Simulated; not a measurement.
# Sn2Ru: relaxation and properties, part 2 of 3

Aim: for Sn2Ru, find the equilibrium cell, see whether it has a gap, which orbitals make up the states near it and how charge is shared and compare with the cell as listed.

DFT PBEsol, scalar-relativistic, plane waves, PAW. The steps go on from the part before.

**3. The relaxation**

Contents of input.yaml:

```yaml
crystal:
  lattice:
    - [-3.1945, 3.1945, 2.8465]
    - [3.1945, -3.1945, 2.8465]
    - [3.1945, 3.1945, -2.8465]
  atoms:
    - { symbol: Sn, position: [0.665, 0.165, 0.83] }
    - { symbol: Sn, position: [0.165, 0.335, 0.5] }
    - { symbol: Sn, position: [0.335, 0.835, 0.17] }
    - { symbol: Sn, position: [0.835, 0.665, 0.5] }
    - { symbol: Ru, position: [0.25, 0.25, 0.0] }
    - { symbol: Ru, position: [0.75, 0.75, 0.0] }
basis:
  ecutwfc: 420
kpoints:
  mp_grid: { grid: [8, 8, 8] }
hamiltonian:
  xc: pbesol
scf:
  occupations: { method: gaussian, width: 0.1 }
output:
  forces: true
  stress: true
  eigenvalues: true
  write_density: true
  write_potential: true
  elf: true
  volumetric_format: npy
relax:
  adjacent_minimum: "off"
  f_tol: 0.005
  max_steps: 80
  cell: { stress_tol: 0.05 }
```

The run is started by

```
> dft run input.yaml --threads 1 --pin off --max-ram 2560MiB --backend cpu --events-out ev --progress --plain --runs-dir out
```

Log:

```text
Warning: RAYON_NUM_THREADS=1 ignored (pool sized by the plan → 1); use --threads N
Engine: dft, aarch64-unknown-linux-gnu
Pseudopotentials: kind: paw
Pseudopotential: Sn, paw, valence charge 14, recommended cutoff 420 eV (normal), Sn.paw
Pseudopotential: Ru, paw, valence charge 16, recommended cutoff 420 eV (normal), Ru.paw
Functional definition: PBEsol
  exchange = pbesol_x
  correlation = pbesol_c
Crystal: 6 atoms, lattice volume = 116.192 Å³
Basis set: ecut = 420 eV, 2249 PW (Γ), exchange–correlation on 72×72×72 points (8 copies of the dense FFT grid, shifted against one another)
Bands: 53, of which v1, the nominal top of the filled ones, is band 44 counted from 1 (43 counted from 0)
Symmetry: 16 space group operations
Space group: I4/mcm (ITA 140), of the structure as read, at distance tolerance 4.9e-5 Å
k-points: 59 of 512
Non-local potential: Sn, projectors of the file, l = 0: 2, l = 1: 2, l = 2: 2, l = 3: 2
Non-local potential: Ru, projectors of the file, l = 0: 3, l = 1: 2, l = 2: 2, l = 3: 1
PAW form: soft (Blöchl's): semilocal exchange-correlation on the pseudo side does not see the compensation charge
PAW frozen core: Sn, regenerated for the run's functional, and the local potential with it (the file was generated under x = pbe(κ = 0.804, μ = 0.2195149727645171), c = pbe(β = 0.06672455060314922))
PAW frozen core: Ru, regenerated for the run's functional, and the local potential with it (the file was generated under x = pbe(κ = 0.804, μ = 0.2195149727645171), c = pbe(β = 0.06672455060314922))
PAW one-centre angular grid: Sn, 590 points (default); XC on 64 Gauss nodes
PAW one-centre angular grid: Ru, 590 points (default); XC on 64 Gauss nodes
Initial density: superposition of atomic densities (neutral atoms: chi_scale 0, normalization atom), corrected by the library's trained network
Initial wavefunctions: pseudopotential atomic-orbital guess
Functional: x = pbesol(κ = 0.804, μ = 0.12345679012345678), c = pbesol(β = 0.046)
SCF iter   1: F=—  HF=-35433.164258 eV  |F-HF|=—  |Δ(HF+E_count)|=         —  Δρ=6.43e-3  dr2=2.14e-2  ethr=1.77e-3  ⟨swp⟩=7.6  Hψ=12409  notcnv=0  defer=15
preconditioner: auto → Kerker (q_TF=auto, 2.605 Å⁻¹)  [metal: Δε(μ)=0.007 eV  Ē_g=16.566 eV  σ=0.100 eV  W_gap=0.04  n_scr=34 (ndim 8)  ℏωp=29.2 eV  f_vac=0.000  D(μ)=4.23/eV (n_scr^D=34)]
SCF iter   2: F=—  HF=-35433.160128 eV  |F-HF|=—  |Δ(HF+E_count)|=   4.13e-3  Δρ=3.20e-3  dr2=5.20e-3  ethr=2.43e-5  ⟨swp⟩=2.7  Hψ=6160  notcnv=0  defer=21
SCF iter   3: F=—  HF=-35433.159406 eV  |F-HF|=—  |Δ(HF+E_count)|=   7.23e-4  Δρ=5.05e-4  dr2=1.59e-4  ethr=5.90e-6  ⟨swp⟩=3.0  Hψ=5737  notcnv=0  defer=21
SCF iter   4: F=—  HF=-35433.159417 eV  |F-HF|=—  |Δ(HF+E_count)|=   1.14e-5  Δρ=1.24e-4  dr2=1.97e-5  ethr=1.81e-7  ⟨swp⟩=1.0  Hψ=2954  notcnv=0  defer=21
SCF iter   5: F=—  HF=-35433.159413 eV  |F-HF|=—  |Δ(HF+E_count)|=   4.13e-6  Δρ=3.06e-5  dr2=1.63e-6  ethr=2.24e-8  ⟨swp⟩=2.0  Hψ=3544  notcnv=0  defer=21
SCF iter   6: F=-35433.159413 eV  HF=-35433.159413 eV  |F-HF|=4.09e-8  |Δ(HF+E_count)|=   3.57e-7  Δρ=6.26e-6  dr2=7.15e-8  ethr=1.14e-10  ⟨swp⟩=12.4  Hψ=23222  notcnv=0
SCF 1 converged in 6 iterations: F = -35433.159413 eV  dr2 = 7.15e-8
relax step   1: F+E_penalty+E_count = -35433.15941270 eV  Δ(F+E_penalty+E_count) = +0.000e0 eV  max|allowed force component| = 1.341e-1 eV/Å  Δτ_max = 0.0000 Å  P = -0.740 GPa  Ω = 116.192 Å³  (6 SCF iters, dr2 threshold 1.00e-7 eV, accepted)
Crystal: 6 atoms, lattice volume = 112.936 Å³
Basis set: ecut = 420 eV, 2193 PW (Γ), exchange–correlation on 72×72×72 points (8 copies of the dense FFT grid, shifted against one another)
Initial density: handed on by an earlier stage of this run
Initial wavefunctions: those handed on with the density
iter 1 solved again at ethr=1.19e-4 eV; its pass at ethr=3.10e-3 eV (dr2=1.05e-1 eV) is discarded
SCF iter   1: F=—  HF=-35433.044468 eV  |F-HF|=—  |Δ(HF+E_count)|=         —  Δρ=8.81e-3  dr2=1.05e-1  ethr=1.19e-4  ⟨swp⟩=1.3  Hψ=16723  notcnv=0
preconditioner: auto → Kerker (q_TF=auto, 2.617 Å⁻¹)  [metal: Δε(μ)=0.048 eV  Ē_g=16.746 eV  σ=0.100 eV  W_gap=0.26  n_scr=42 (ndim 8)  ℏωp=29.6 eV  f_vac=0.000  D(μ)=3.50/eV (n_scr^D=18)]
SCF iter   2: F=—  HF=-35433.030982 eV  |F-HF|=—  |Δ(HF+E_count)|=   1.35e-2  Δρ=4.40e-3  dr2=2.98e-2  ethr=1.19e-4  ⟨swp⟩=1.0  Hψ=3127  notcnv=0
SCF iter   3: F=—  HF=-35433.026723 eV  |F-HF|=—  |Δ(HF+E_count)|=   4.26e-3  Δρ=6.44e-4  dr2=7.86e-4  ethr=3.39e-5  ⟨swp⟩=2.0  Hψ=4175  notcnv=0
SCF iter   4: F=—  HF=-35433.026597 eV  |F-HF|=—  |Δ(HF+E_count)|=   1.26e-4  Δρ=1.79e-4  dr2=5.63e-5  ethr=8.93e-7  ⟨swp⟩=2.3  Hψ=4881  notcnv=0
SCF iter   5: F=—  HF=-35433.026579 eV  |F-HF|=—  |Δ(HF+E_count)|=   1.81e-5  Δρ=4.48e-5  dr2=3.45e-6  ethr=6.39e-8  ⟨swp⟩=2.4  Hψ=5551  notcnv=0
SCF iter   6: F=-35433.026578 eV  HF=-35433.026578 eV  |F-HF|=8.02e-8  |Δ(HF+E_count)|=   4.52e-7  Δρ=1.19e-5  dr2=1.78e-7  ethr=6.82e-10  ⟨swp⟩=12.5  Hψ=22999  notcnv=0
SCF 2 converged in 6 iterations: F = -35433.026578 eV  dr2 = 1.78e-7
relax step   2: F+E_penalty+E_count = -35433.02657810 eV  Δ(F+E_penalty+E_count) = +1.328e-1 eV  max|allowed force component| = 6.751e-1 eV/Å  Δτ_max = 0.0900 Å  P = +2.842 GPa  Ω = 112.936 Å³  energy of the carried Pulay correction = +1.536e-3 eV  (6 SCF iters, dr2 threshold 6.00e-7 eV, rejected (line search))
Crystal: 6 atoms, lattice volume = 115.552 Å³
iter 1 solved again at ethr=9.53e-5 eV; its pass at ethr=3.10e-3 eV (dr2=8.39e-2 eV) is discarded
SCF iter   1: F=—  HF=-35433.185447 eV  |F-HF|=—  |Δ(HF+E_count)|=         —  Δρ=7.59e-3  dr2=8.28e-2  ethr=9.53e-5  ⟨swp⟩=1.5  Hψ=16437  notcnv=0
preconditioner: auto → Kerker (q_TF=auto, 2.607 Å⁻¹)  [metal: Δε(μ)=0.017 eV  Ē_g=16.620 eV  σ=0.100 eV  W_gap=0.10  n_scr=42 (ndim 8)  ℏωp=29.3 eV  f_vac=0.000  D(μ)=4.02/eV (n_scr^D=34)]
SCF iter   2: F=—  HF=-35433.175101 eV  |F-HF|=—  |Δ(HF+E_count)|=   1.03e-2  Δρ=3.73e-3  dr2=2.20e-2  ethr=9.40e-5  ⟨swp⟩=1.0  Hψ=3127  notcnv=0
SCF iter   3: F=—  HF=-35433.172064 eV  |F-HF|=—  |Δ(HF+E_count)|=   3.04e-3  Δρ=5.48e-4  dr2=5.39e-4  ethr=2.50e-5  ⟨swp⟩=1.5  Hψ=3366  notcnv=0
SCF iter   4: F=—  HF=-35433.172014 eV  |F-HF|=—  |Δ(HF+E_count)|=   4.94e-5  Δρ=1.45e-4  dr2=2.71e-5  ethr=6.13e-7  ⟨swp⟩=2.1  Hψ=4612  notcnv=0
SCF iter   5: F=—  HF=-35433.172008 eV  |F-HF|=—  |Δ(HF+E_count)|=   6.55e-6  Δρ=3.52e-5  dr2=2.66e-6  ethr=3.08e-8  ⟨swp⟩=2.0  Hψ=5557  notcnv=0
SCF iter   6: F=—  HF=-35433.172008 eV  |F-HF|=—  |Δ(HF+E_count)|=   2.84e-7  Δρ=1.09e-5  dr2=1.44e-7  ethr=3.02e-9  ⟨swp⟩=2.5  Hψ=4491  notcnv=0
SCF iter   7: F=—  HF=-35433.172008 eV  |F-HF|=—  |Δ(HF+E_count)|=   2.19e-8  Δρ=3.30e-6  dr2=2.12e-8  ethr=1.64e-10  ⟨swp⟩=2.6  Hψ=5799  notcnv=0
SCF iter   8: F=—  HF=-35433.172008 eV  |F-HF|=—  |Δ(HF+E_count)|=   3.18e-9  Δρ=8.03e-7  dr2=9.44e-10  ethr=2.41e-11  ⟨swp⟩=2.3  Hψ=5272  notcnv=0
SCF iter   9: F=—  HF=-35433.172008 eV  |F-HF|=—  |Δ(HF+E_count)|=  6.55e-11  Δρ=2.74e-7  dr2=8.52e-11  ethr=1.07e-12  ⟨swp⟩=2.1  Hψ=5208  notcnv=0
SCF iter  10: F=-35433.172008 eV  HF=-35433.172008 eV  |F-HF|=1.46e-11  |Δ(HF+E_count)|=  2.91e-11  Δρ=7.28e-8  dr2=1.01e-11  ethr=1.00e-12  ⟨swp⟩=6.1  Hψ=12812  notcnv=0
the search or the solves at the SCF's close seem to have found levels that the self-consistency loop had missed (the run counts 1). By its estimate they hold under 1e-12 electrons; where the run keeps them, the occupations were computed again with them
SCF 3 converged in 10 iterations: F = -35433.172008 eV  dr2 = 1.01e-11
relax step   3: F+E_penalty+E_count = -35433.17200794 eV  Δ(F+E_penalty+E_count) = -1.260e-2 eV  max|allowed force component| = 4.606e-2 eV/Å  Δτ_max = 0.0134 Å  P = -0.162 GPa  Ω = 115.552 Å³  energy of the carried Pulay correction = +2.984e-4 eV  (10 SCF iters, accepted)
[... 11 lines left out ...]
relax step   4: F+E_penalty+E_count = -35433.17320350 eV  Δ(F+E_penalty+E_count) = -1.196e-3 eV  max|allowed force component| = 4.853e-3 eV/Å  Δτ_max = 0.0084 Å  P = +0.113 GPa  Ω = 115.251 Å³  energy of the carried Pulay correction = +4.393e-4 eV  (6 SCF iters, dr2 threshold 1.33e-7 eV, accepted)
[... 12 lines left out ...]
relax step   5: F+E_penalty+E_count = -35433.17318170 eV  Δ(F+E_penalty+E_count) = +2.180e-5 eV  max|allowed force component| = 2.279e-3 eV/Å  Δτ_max = 0.0007 Å  P = -0.055 GPa  Ω = 115.397 Å³  energy of the carried Pulay correction = +3.710e-4 eV  (6 SCF iters, dr2 threshold 5.70e-8 eV, accepted)
[... 12 lines left out ...]
relax step   6: F+E_penalty+E_count = -35433.17321141 eV  Δ(F+E_penalty+E_count) = -2.970e-5 eV  max|allowed force component| = 5.809e-6 eV/Å  Δτ_max = 0.0003 Å  P = -0.000 GPa  Ω = 115.354 Å³  energy of the carried Pulay correction = +3.914e-4 eV  (6 SCF iters, accepted)
Initial wavefunctions: pseudopotential atomic-orbital guess (no wavefunctions were taken with the density)
iter 1 solved again at ethr=5.78e-8 eV; its pass at ethr=3.10e-3 eV (dr2=5.09e-5 eV) is discarded
SCF iter   1: F=—  HF=-35433.172819 eV  |F-HF|=—  |Δ(HF+E_count)|=         —  Δρ=1.46e-5  dr2=3.98e-8  ethr=5.78e-8  ⟨swp⟩=3.6  Hψ=21209  notcnv=0
SCF iter   2: F=—  HF=-35433.172819 eV  |F-HF|=—  |Δ(HF+E_count)|=   1.10e-7  Δρ=7.42e-6  dr2=1.01e-8  ethr=4.53e-11  ⟨swp⟩=2.9  Hψ=5886  notcnv=0
SCF iter   3: F=—  HF=-35433.172819 eV  |F-HF|=—  |Δ(HF+E_count)|=   9.98e-9  Δρ=1.36e-6  dr2=6.17e-10  ethr=1.15e-11  ⟨swp⟩=2.0  Hψ=5634  notcnv=0
iter 4 did not close the SCF: its close was put off for the readings that it lacked (scf_convergence_deferred on its scf_iter line)
SCF iter   4: F=-35433.172819 eV  HF=-35433.172819 eV  |F-HF|=3.64e-11  |Δ(HF+E_count)|=  2.55e-10  Δρ=1.74e-7  dr2=2.64e-11  ethr=1.00e-12  ⟨swp⟩=2.2  Hψ=4861  notcnv=0
iter 5 did not close the SCF: its close was put off for the readings that it lacked (scf_convergence_deferred on its scf_iter line)
SCF iter   5: F=-35433.172819 eV  HF=-35433.172819 eV  |F-HF|=1.46e-11  |Δ(HF+E_count)|=  7.28e-12  Δρ=3.50e-8  dr2=1.49e-12  ethr=1.00e-12  ⟨swp⟩=1.0  Hψ=3127  notcnv=0
iter 6 did not close the SCF: its close was put off for the readings that it lacked (scf_convergence_deferred on its scf_iter line)
SCF iter   6: F=-35433.172819 eV  HF=-35433.172819 eV  |F-HF|=7.28e-12  |Δ(HF+E_count)|=  1.46e-11  Δρ=8.67e-9  dr2=1.57e-13  ethr=1.00e-12  ⟨swp⟩=1.0  Hψ=3127  notcnv=0
iter 7 did not close the SCF: its close was put off for the readings that it lacked (scf_convergence_deferred on its scf_iter line)
SCF iter   7: F=-35433.172819 eV  HF=-35433.172819 eV  |F-HF|=7.28e-12  |Δ(HF+E_count)|=  7.28e-12  Δρ=3.28e-9  dr2=1.98e-14  ethr=1.00e-12  ⟨swp⟩=1.0  Hψ=3127  notcnv=0
SCF iter   8: F=-35433.172819 eV  HF=-35433.172819 eV  |F-HF|=7.28e-12  |Δ(HF+E_count)|=    0.00e0  Δρ=9.09e-10  dr2=1.70e-15  ethr=1.00e-12  ⟨swp⟩=3.1  Hψ=9920  notcnv=0
SCF 7 converged in 8 iterations: F = -35433.172819 eV  dr2 = 1.70e-15
relax step   7: F+E_penalty+E_count = -35433.17281937 eV  Δ(F+E_penalty+E_count) = +3.920e-4 eV  max|allowed force component| = 2.828e-5 eV/Å  Δτ_max = 0.0000 Å  P = +0.001 GPa  Ω = 115.354 Å³  stress off target by 3.39e-3 GPa  SCF on the basis re-selected at this cell (its energy is not comparable with the rows above)  (8 SCF iters)
basis re-selected at this cell: Δ(F+E_penalty+E_count) = +3.920e-4 eV, ΔP = +0.002 GPa vs the last step (what re-selecting the basis moved, of the pressure what is left beyond the Pulay correction that the steps carried, after the strain that the cell walked since its last selection, with what the two solves' SCF thresholds leave and, on support functions, any second-order correction that the steps lacked; it is no measure of the basis error at this ecutwfc). This SCF's stress stands 3.39e-3 GPa from its target on what of the cell is left free (relax.cell.stress_tol is 5.00e-2 GPa) and its largest allowed force component is 2.83e-5 eV/Å (relax.f_tol is 5.00e-3 eV/Å): within both
SCF converged after 8 iterations
Free energy (F): -35433.172819 eV
Harris-Foulkes:  -35433.172819 eV  (|F-HF|=7.28e-12)
Internal energy: -35433.153635 eV  (E = F + TS)
E sigma→0 (E₀):  -35433.163227 eV
Entropy (-TS):   -0.019185 eV (-3.197 meV/atom)
Fermi energy:    15.846552 eV
--- Per-component energies (eV) ---
  E_band       = -362.903166
  E_kinetic    = 1792.028681
  E_local      = -5988.596929  (includes V_loc(G=0)·N_el)
  E_nonlocal   = 575.395051
  E_hartree    = 3004.674453
  E_xc         = -1898.273379
  E_vxc        = -869.046479  (∫ρ·V_xc dr)
  E_paw        = -23071.246251  (= ΣΔE_a)
  E_vpaw       = -1882.031987  (= ΣTr[D̂ρ^β])
  E_aug_tail   = -0.000410  (compensation charges beyond the density's cutoff)
  E_ewald      = -9848.780803
  E_core_change = 1.645951  (= ΣΔE_core)
  E_smearing   = -0.019185  (= −TS)
  E_closure    = 0.000000  (closes the sum)
  Σ components = -35433.172819   (vs F -35433.172819, Δ=0.00e0)
--- Forces (eV/Å), atoms counted from 1 ---
  atom   1  Sn    -0.00002828    -0.00002828     0.00000000
  atom   2  Sn     0.00002828    -0.00002828     0.00000000
  atom   3  Sn     0.00002828     0.00002828     0.00000000
  atom   4  Sn    -0.00002828     0.00002828     0.00000000
  atom   5  Ru     0.00000000     0.00000000     0.00000000
  atom   6  Ru     0.00000000     0.00000000     0.00000000
  max |Σ_I F_I| component: 1.04e-17 eV/Å
--- Stress (GPa, compression-positive) ---
        0.000299       0.000000       0.000000
        0.000000       0.000299       0.000000
        0.000000       0.000000       0.003390
  P = ⅓ Tr σ = 0.0013 GPa (0.013 kbar)
--- Band table (eV; the first three rows and the last of 59) ---
  k-point 0: bands = ["-56.1044", "-56.0760", "-26.3909", "-26.1632", "-26.1632", "-26.1296", "-26.1296", "-26.0718", "-5.4762", "-5.4426", "-5.4083", "-5.4033", "-5.3942", "-5.3942", "-5.3574", "-5.3373", "-5.3373", "-5.3003", "-5.2983", "-5.2837", "-5.2837", "-5.2707", "-5.2657", "-5.2202", "-5.2202", "-5.2050", "-5.2050", "-5.1820", "4.2226", "9.2451", "9.7061", "9.7061", "12.2232", "12.2587", "12.7789", "12.7789", "12.7824", "13.3751", "13.8884", "13.8884", "14.2519", "14.7124", "14.8414", "15.2266", "15.6205", "15.6205", "17.3473", "17.3473", "17.5184", "17.8725", "20.6576", "21.4698", "21.4698"]
  k-point 1: bands = ["-56.1044", "-56.0760", "-26.3910", "-26.1636", "-26.1631", "-26.1296", "-26.1296", "-26.0719", "-5.4813", "-5.4518", "-5.4156", "-5.3979", "-5.3930", "-5.3894", "-5.3411", "-5.3383", "-5.3351", "-5.3021", "-5.3015", "-5.2899", "-5.2877", "-5.2615", "-5.2605", "-5.2231", "-5.2214", "-5.2107", "-5.2049", "-5.1756", "4.3507", "9.0495", "9.4798", "9.7869", "11.8420", "12.5712", "12.6081", "12.6961", "12.9149", "13.2636", "13.6418", "13.9170", "13.9170", "14.8324", "15.2828", "15.5666", "15.5854", "15.9523", "17.2871", "17.7478", "17.7948", "18.1174", "20.7325", "20.7909", "20.9106"]
  k-point 2: bands = ["-56.1044", "-56.0760", "-26.3914", "-26.1646", "-26.1630", "-26.1296", "-26.1295", "-26.0720", "-5.4937", "-5.4586", "-5.4296", "-5.3890", "-5.3830", "-5.3829", "-5.3407", "-5.3392", "-5.3314", "-5.3025", "-5.2991", "-5.2947", "-5.2881", "-5.2553", "-5.2409", "-5.2331", "-5.2323", "-5.2186", "-5.1939", "-5.1685", "4.7314", "8.3674", "9.0296", "10.0126", "11.7036", "12.3744", "12.5076", "12.5231", "12.9778", "13.2413", "13.4130", "13.9910", "14.1523", "14.8534", "15.2964", "15.4432", "15.6101", "17.1129", "17.3665", "18.4507", "18.5274", "19.1400", "19.9328", "20.3689", "21.0272"]
  k-point 58: bands = ["-56.1043", "-56.0760", "-26.3927", "-26.1656", "-26.1656", "-26.1294", "-26.1294", "-26.0724", "-5.4926", "-5.4911", "-5.4498", "-5.4174", "-5.3589", "-5.3589", "-5.3457", "-5.3457", "-5.3087", "-5.3087", "-5.3086", "-5.2997", "-5.2611", "-5.2392", "-5.2210", "-5.2210", "-5.2209", "-5.2100", "-5.1947", "-5.1947", "7.5494", "7.8902", "7.8902", "8.3954", "10.0457", "10.0507", "11.8714", "11.8714", "13.0037", "13.3305", "13.9082", "14.7013", "15.1855", "15.3134", "15.3134", "15.7243", "17.5082", "17.6368", "18.9492", "18.9492", "19.7700", "19.7700", "20.3973", "22.2096", "22.2096"]
--- Relaxed structure (6 steps of the walk, 5 accepted, 1 SCFs on fresh bases) ---
  F+E_penalty+E_count = -35433.17281937 eV   max|allowed force component| = 2.828e-5 eV/Å   (the final SCF, on the basis selected at the relaxed cell)
  cell:  # Å, volume = 115.3536 Å³
    - [-3.1777799671194007, 3.1777799671194007, 2.8557717194638577]
    - [3.1777799671194007, -3.1777799671194007, 2.8557717194638577]
    - [3.1777799671194007, 3.1777799671194007, -2.8557717194638577]
  atoms:
    - { symbol: Sn, position: [0.662692783745193, 0.1626927837451929, 0.8253855674903857] }
    - { symbol: Sn, position: [0.16269278374519283, 0.3373072162548073, 0.5000000000000001] }
    - { symbol: Sn, position: [0.3373072162548072, 0.8373072162548072, 0.1746144325096144] }
    - { symbol: Sn, position: [0.8373072162548074, 0.662692783745193, 0.5000000000000002] }
    - { symbol: Ru, position: [0.25, 0.25, -6.787930333294751e-20] }
    - { symbol: Ru, position: [0.7500000000000002, 0.7500000000000002, -6.787930333294754e-20] }
```

Run time: 3.5 min. Hardware: 1 thread of Arm Neoverse V1, shared host; peak memory 0.54 GiB.

The steps of the relaxation:

| step | energy from step 1 (eV/cell) | largest force component (eV/Å) | pressure (GPa) | volume (Å³) |
| --- | --- | --- | --- | --- |
| 1 | 0.0000 | 0.1341 | -0.74 | 116.19 |
| 2 | 0.1328 | 0.6751 | 2.84 | 112.94 |
| 3 | -0.0126 | 0.0461 | -0.16 | 115.55 |
| 4 | -0.0138 | 0.0049 | 0.11 | 115.25 |
| 5 | -0.0138 | 0.0023 | -0.05 | 115.40 |
| 6 | -0.0138 | 0.0000 | 0.00 | 115.35 |
| 7 | -0.0134 | 0.0000 | 0.00 | 115.35 |

Step 1 is the start. Step 7 repeats the geometry before it on a plane-wave basis chosen anew for that cell, so its energy need not be comparable with the rows above. Step 2 was tried and not accepted.

Lengths and angles in the start's conventional setting:

|  | before | after | change |
| --- | --- | --- | --- |
| a (Å) | 6.389 | 6.356 | -0.5 % |
| b (Å) | 6.389 | 6.356 | -0.5 % |
| c (Å) | 5.693 | 5.712 | +0.3 % |
| volume (Å³/atom) | 19.37 | 19.23 | -0.7 % |
| shortest distance (Å) | 2.778 | 2.776 | -0.1 % |
| space group (0.01 Å) | I4/mcm | I4/mcm | same |

The run keeps the 16 symmetry operations of the start, so it could not have lowered the symmetry.

Axes a, b and c in the maps are those of this run's conventional cell (a, b, c = 6.356, 6.356, 5.712 Å).

Density in a lattice plane of the grid's cell (edges 6.36 and 6.36 Å, at 0.000 of the third edge), which holds Sn.

Ten even steps from '0' (0.11 e/Å³) to '9' (14.81 e/Å³):
```
000000000000000110000000
000000000000001453100000
000000000000003896200000
000000000000002685200000
001221000000001221000000
002685200000000000000000
003896200000000000000000
001453100000000000000000
000110000000000000000000
000000000000000000000000
000000000000000000001100
000000000000000000135410
000000000000000000269830
000000000000000000258620
000000012210000000012210
000000258620000000000000
000000269830000000000000
000000135410000000000000
000000001100000000000000
000000000000000000000000
```
Columns run along the first of these edges and rows up along the second, over one cell in 24 and 20 even steps from the bottom left corner. Atoms in the plane (fractional): Sn at (0.16, 0.66), Sn at (0.34, 0.16), Sn at (0.84, 0.34), Sn at (0.66, 0.84).

ELF in the same plane.

Ten even steps from '0' (0.00) to '9' (0.64):
```
444455444578754334455544
455554332356542001345654
565544322235541000144555
554444432234441000244445
443212443334443212443334
441000244445554444432234
541000144555565544322235
542001345654455554332356
754334455544444455444578
986544455544444555444568
787544455444444555443345
565323345555445654310024
553222344556555544100014
443223444445554444200014
443334421234443334421234
554444200014443223444445
555544100014553222344556
445654310024565323345555
444555443345787544455444
444555444568986544455544
```
Columns run along the first of these edges and rows up along the second, over one cell in 24 and 20 even steps from the bottom left corner. Atoms in the plane (fractional): Sn at (0.16, 0.66), Sn at (0.34, 0.16), Sn at (0.84, 0.34), Sn at (0.66, 0.84).

Both are smooth fields of the valence electrons: close to the nuclei they are not physical.

Outside the cores ELF peaks at 0.64 on the Sn–Sn line, 1.5 Å from Sn.

[end of part 2 of 3]
